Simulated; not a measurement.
**BGeHO (triplet): geometry optimisation**

Aim: relax a generated start of BGeHO (triplet) and see which bonds hold.

Computed with an electronic-structure code, Gaussian basis. Level: UKS PBE0/def2-TZVP.

## (1) The system as given

4 atoms, charge 0, spin multiplicity 3.

Atoms are counted from 1 here; the program's logs count them from 0.

Bond lengths: B1–O2 1.212 Å, O2–Ge3 1.973 Å, Ge3–H4 1.668 Å. Angles: B1–O2–Ge3 175.5°, O2–Ge3–H4 90.3°.

As a file:

```xyz
4
charge 0, multiplicity 3
B    -2.4740    0.5076   -0.0082
O    -1.3013    0.2032   -0.0044
Ge    0.6417   -0.1411    0.0021
H     0.9421    1.5000    0.0043
```

The start was built by rule and, where that kept it together, relaxed with GFN2-xTB. Sticks and bond lists go by distance. No spin-orbit coupling is included. 

## (2) The run

File in.yaml:

```yaml
crystal:
  periodic: [false, false, false]
  atoms:
    - {symbol: B, position_ang: [-2.474007, 0.507639, -0.008223]}
    - {symbol: O, position_ang: [-1.301281, 0.203228, -0.004370]}
    - {symbol: Ge, position_ang: [0.641749, -0.141128, 0.002126]}
    - {symbol: H, position_ang: [0.942081, 1.500002, 0.004326]}
basis:
  gaussian: {orbitals: def2-TZVP}
magnetization: {spin_polarized: true, initial_magnetization: 2}
hamiltonian: {xc: pbe0}
relax: {f_tol: 0.004, max_steps: 80}
```

Launch:

```bash
dft run in.yaml --threads 1 --pin off --events-out ev --progress --plain --max-ram 2176MiB
```

Output, cut to the lines that bear on the results:

```text
Functional definition: PBE0
  name "PBE0"
  cite "Adamo & Barone, J. Chem. Phys. 110, 6158 (1999) doi:10.1063/1.478522"
  cite "Perdew, Burke & Ernzerhof, Phys. Rev. Lett. 77, 3865 (1996) doi:10.1103/PhysRevLett.77.3865"
  parent pbe
[...]
765 factors; their error is unknown
[...]
mean field -59245.37477854 eV, -2177.2273651542 hartree, gradient 3.0e-5 eV, S^2 2.012042; 2 other end points of the search recorded, 0 dependent functions left out
[...]
reference -59245.37480493 eV, -2177.2273661237 hartree; 24, 22 occupied and 92, 94 virtual orbitals, 765 factors
relax step   1: F+E_penalty+E_count = -59245.37477854 eV  Δ(F+E_penalty+E_count) = +0.000e0 eV  max|allowed force component| = 1.637e0 eV/Å  Δτ_max = 0.0000 Å  (63 SCF iters, accepted)
[...]
relax step   4: F+E_penalty+E_count = -59245.53538281 eV  Δ(F+E_penalty+E_count) = -4.341e-2 eV  max|allowed force component| = 2.937e-1 eV/Å  Δτ_max = 0.0969 Å  (50 SCF iters, accepted)
[...]
relax step   7: F+E_penalty+E_count = -59245.54329254 eV  Δ(F+E_penalty+E_count) = -4.028e-4 eV  max|allowed force component| = 4.796e-2 eV/Å  Δτ_max = 0.0112 Å  (42 SCF iters, accepted)
[...]
relax step  10: F+E_penalty+E_count = -59245.54476198 eV  Δ(F+E_penalty+E_count) = -5.261e-4 eV  max|allowed force component| = 5.283e-3 eV/Å  Δτ_max = 0.0333 Å  (44 SCF iters, accepted)
[...]
relax step  12: F+E_penalty+E_count = -59245.54484435 eV  Δ(F+E_penalty+E_count) = -5.779e-5 eV  max|allowed force component| = 7.502e-3 eV/Å  Δτ_max = 0.0080 Å  (41 SCF iters, accepted)
[...]
relax step  13: F+E_penalty+E_count = -59245.54485179 eV  Δ(F+E_penalty+E_count) = -7.439e-6 eV  max|allowed force component| = 2.906e-3 eV/Å  Δτ_max = 0.0051 Å  (41 SCF iters, accepted)
765 factors; their error is unknown
[...]
mean field -59245.54485179 eV, -2177.2336152306 hartree, gradient 1.4e-5 eV, S^2 2.011204; 3 other end points of the search recorded, 0 dependent functions left out
[...]
reference -59245.54487823 eV, -2177.2336162022 hartree; 24, 22 occupied and 92, 94 virtual orbitals, 765 factors
Total energy: -59245.54487823 eV, -2177.2336162022 hartree
Atom 0 at    -2.583142     0.314616    -0.008738 Å, force    -0.000890    -0.000669    -0.000004 eV/Å
Atom 1 at    -1.317272     0.316164    -0.004346 Å, force    -0.001813    -0.000516    -0.000007 eV/Å
Atom 2 at     0.499561     0.022479     0.001748 Å, force    -0.000203     0.000819    -0.000000 eV/Å
Atom 3 at     1.209394     1.416482     0.005194 Å, force     0.002906     0.000365     0.000010 eV/Å
Dipole moment:     0.621544    -0.059058     0.002114 e Å
```

Run time: 81 s. Hardware: 1 thread of Arm Neoverse V1, shared host; peak memory 0.25 GiB.

Relaxation path: (the energy doesn't fall at every step)

```tsv
step	energy from step 1 (eV)	largest force component (eV/Å)
1	0.0000	1.6370
2	-0.0958	1.4326
3	-0.1172	0.6573
4	-0.1606	0.2937
5	-0.1671	0.1104
6	-0.1681	0.0416
7	-0.1685	0.0480
8	-0.1695	0.0165
9	-0.1682	0.4231
10	-0.1700	0.0053
11	-0.1700	0.0807
12	-0.1701	0.0075
13	-0.1701	0.0029
```

Bonds that changed most:

```tsv
bond	before (Å)	after (Å)	change (Å)
O2–Ge3	1.973	1.840	-0.133
Ge3–H4	1.668	1.564	-0.104
B1–O2	1.212	1.266	+0.054
```

Mulliken charges at the end point, from the report:

```tsv
atom	value (e)
B1	0.03
O2	-0.29
Ge3	0.17
H4	0.08
```

At the end: Bond lengths: B1–O2 1.266 Å, O2–Ge3 1.840 Å, Ge3–H4 1.564 Å. Angles: B1–O2–Ge3 170.7°, O2–Ge3–H4 107.8°.

## (3) Outcome

| quantity | value |
| --- | --- |
| steps | 13 |
| energy gained | 0.170 eV |
| shift from the start (rms) | 0.217 Å |
| total energy | -59245.5449 eV |
| dipole moment | 3.00 D |
| ⟨S²⟩ | 2.011 |

The bonds of the start are those of the end. O2–Ge3 went from 1.973 to 1.840 Å. No vibrations were run, so this is a stationary point, not a proven minimum, and this spin need not be the ground state's.
